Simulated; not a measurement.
# Ionisation energy and size from Ag³⁺ to Xe³⁺

How do ionisation energy and radius run along this set of elements? Each needs two runs, the species and its ion; the difference of their energies is the Δ-SCF value.

Program: a radial shooting solver on a logarithmic mesh, Libxc functionals. Level of theory: non-relativistic Kohn-Sham, PBEsol, spin-polarised, spherical densities, point nucleus; open shells are filled with parallel spins first. These are calculated values, not measurements, unless marked.

**1. Starting point**

| Item | Value |
| --- | --- |
| species | Ag³⁺, Cd³⁺, In³⁺, Sn³⁺, Sb³⁺, Te³⁺, I³⁺, Xe³⁺ |
| runs | 16, each species and its next ion |

**2. Ag³⁺, [Kr] 4d8**

Settings of this run:

```text
Z 47
configuration [Kr] 4d8
relativity non-relativistic
functional pbe_sol,pbe_sol
spin polarised
nucleus point
```

**3. Ag⁴⁺, [Kr] 4d7**

Settings of this run:

```text
Z 47
configuration [Kr] 4d7
relativity non-relativistic
functional pbe_sol,pbe_sol
spin polarised
nucleus point
```

**4. Cd³⁺, [Kr] 4d9**

Settings of this run:

```text
Z 48
configuration [Kr] 4d9
relativity non-relativistic
functional pbe_sol,pbe_sol
spin polarised
nucleus point
```

**5. Cd⁴⁺, [Kr] 4d8**

Settings of this run:

```text
Z 48
configuration [Kr] 4d8
relativity non-relativistic
functional pbe_sol,pbe_sol
spin polarised
nucleus point
```

**6. In³⁺, [Kr] 4d10**

Settings of this run:

```text
Z 49
configuration [Kr] 4d10
relativity non-relativistic
functional pbe_sol,pbe_sol
spin polarised
nucleus point
```

**7. In⁴⁺, [Kr] 4d9**

Settings of this run:

```text
Z 49
configuration [Kr] 4d9
relativity non-relativistic
functional pbe_sol,pbe_sol
spin polarised
nucleus point
```

**8. Sn³⁺, [Kr] 4d10 5s1**

Settings of this run:

```text
Z 50
configuration [Kr] 4d10 5s1
relativity non-relativistic
functional pbe_sol,pbe_sol
spin polarised
nucleus point
```

**9. Sn⁴⁺, [Kr] 4d10**

Settings of this run:

```text
Z 50
configuration [Kr] 4d10
relativity non-relativistic
functional pbe_sol,pbe_sol
spin polarised
nucleus point
```

**10. Sb³⁺, [Kr] 4d10 5s2**

Settings of this run:

```text
Z 51
configuration [Kr] 4d10 5s2
relativity non-relativistic
functional pbe_sol,pbe_sol
spin polarised
nucleus point
```

**11. Sb⁴⁺, [Kr] 4d10 5s1**

Settings of this run:

```text
Z 51
configuration [Kr] 4d10 5s1
relativity non-relativistic
functional pbe_sol,pbe_sol
spin polarised
nucleus point
```

**12. Te³⁺, [Kr] 4d10 5s2 5p1**

Settings of this run:

```text
Z 52
configuration [Kr] 4d10 5s2 5p1
relativity non-relativistic
functional pbe_sol,pbe_sol
spin polarised
nucleus point
```

**13. Te⁴⁺, [Kr] 4d10 5s2**

Settings of this run:

```text
Z 52
configuration [Kr] 4d10 5s2
relativity non-relativistic
functional pbe_sol,pbe_sol
spin polarised
nucleus point
```

**14. I³⁺, [Kr] 4d10 5s2 5p2**

Settings of this run:

```text
Z 53
configuration [Kr] 4d10 5s2 5p2
relativity non-relativistic
functional pbe_sol,pbe_sol
spin polarised
nucleus point
```

**15. I⁴⁺, [Kr] 4d10 5s2 5p1**

Settings of this run:

```text
Z 53
configuration [Kr] 4d10 5s2 5p1
relativity non-relativistic
functional pbe_sol,pbe_sol
spin polarised
nucleus point
```

**16. Xe³⁺, [Kr] 4d10 5s2 5p3**

Settings of this run:

```text
Z 54
configuration [Kr] 4d10 5s2 5p3
relativity non-relativistic
functional pbe_sol,pbe_sol
spin polarised
nucleus point
```

**17. Xe⁴⁺, [Kr] 4d10 5s2 5p2**

Settings of this run:

```text
Z 54
configuration [Kr] 4d10 5s2 5p2
relativity non-relativistic
functional pbe_sol,pbe_sol
spin polarised
nucleus point
```

Before running it: what results should come out? Wanted: for each run, species; configuration; Δ-SCF; NIST; −ε(HOMO); its level; widest level; its <r>.

**Answer**, as computed:

| species | configuration | Δ-SCF (eV) | NIST (eV) | −ε(HOMO) (eV) | its level | widest level | its <r> (bohr) |
| --- | --- | --- | --- | --- | --- | --- | --- |
| Ag³⁺ | [Kr] 4d8 | 51.159 | 49 (theory) | 43.401 | 4d | 4d | 1.24 |
| Cd³⁺ | [Kr] 4d9 | 54.016 | 51 (theory) | 45.951 | 4d | 4d | 1.19 |
| In³⁺ | [Kr] 4d10 | 56.813 | 55.45 (exp.) | 48.451 | 4d | 4d | 1.14 |
| Sn³⁺ | [Kr] 4d10 5s1 | 39.788 | 40.74 (exp.) | 35.162 | 5s | 5s | 2.18 |
| Sb³⁺ | [Kr] 4d10 5s2 | 42.334 | 43.80 (exp.) | 37.531 | 5s | 5s | 2.09 |
| Te³⁺ | [Kr] 4d10 5s2 5p1 | 36.610 | 37.416 (exp.) | 32.011 | 5p | 5p | 2.24 |
| I³⁺ | [Kr] 4d10 5s2 5p2 | 39.984 | 40.36 (exp.) | 35.016 | 5p | 5p | 2.12 |
| Xe³⁺ | [Kr] 4d10 5s2 5p3 | 43.154 | 42.2 (exp.) | 37.886 | 5p | 5p | 2.02 |

Reference values: NIST Atomic Spectra Database (exp. measured, semi-emp. semi-empirical, theory a theoretical value adopted there). By these runs, which need not match the measured order, In³⁺ holds its electron most tightly (56.813 eV) and Te³⁺ least (36.610 eV); the widest outer orbital is the 5p of Te³⁺. Against the measured or semi-empirical entries the Δ-SCF values err by -0.7 % on average (signed), at worst -3.4 % (Sb³⁺). Relativity is left out here, which matters for elements this heavy. Open shells are spherical and high-spin; term and fine-structure splittings are not resolved.

**Sources of the measured values.**

NIST Atomic Spectra Database reports: ionisation energy of In³⁺ 55.45 ± 0.04 eV; ionisation energy of Sn³⁺ 40.74 ± 0.04 eV; ionisation energy of Sb³⁺ 43.804 ± 0.025 eV; ionisation energy of Te³⁺ 37.4155 eV; ionisation energy of I³⁺ 40.357 ± 0.025 eV; ionisation energy of Xe³⁺ 42.2 ± 0.2 eV.

Timing: 16 timed runs behind this took 0.16 to 0.2 s of wall time each (median 0.18 s), on one thread (processor not recorded).
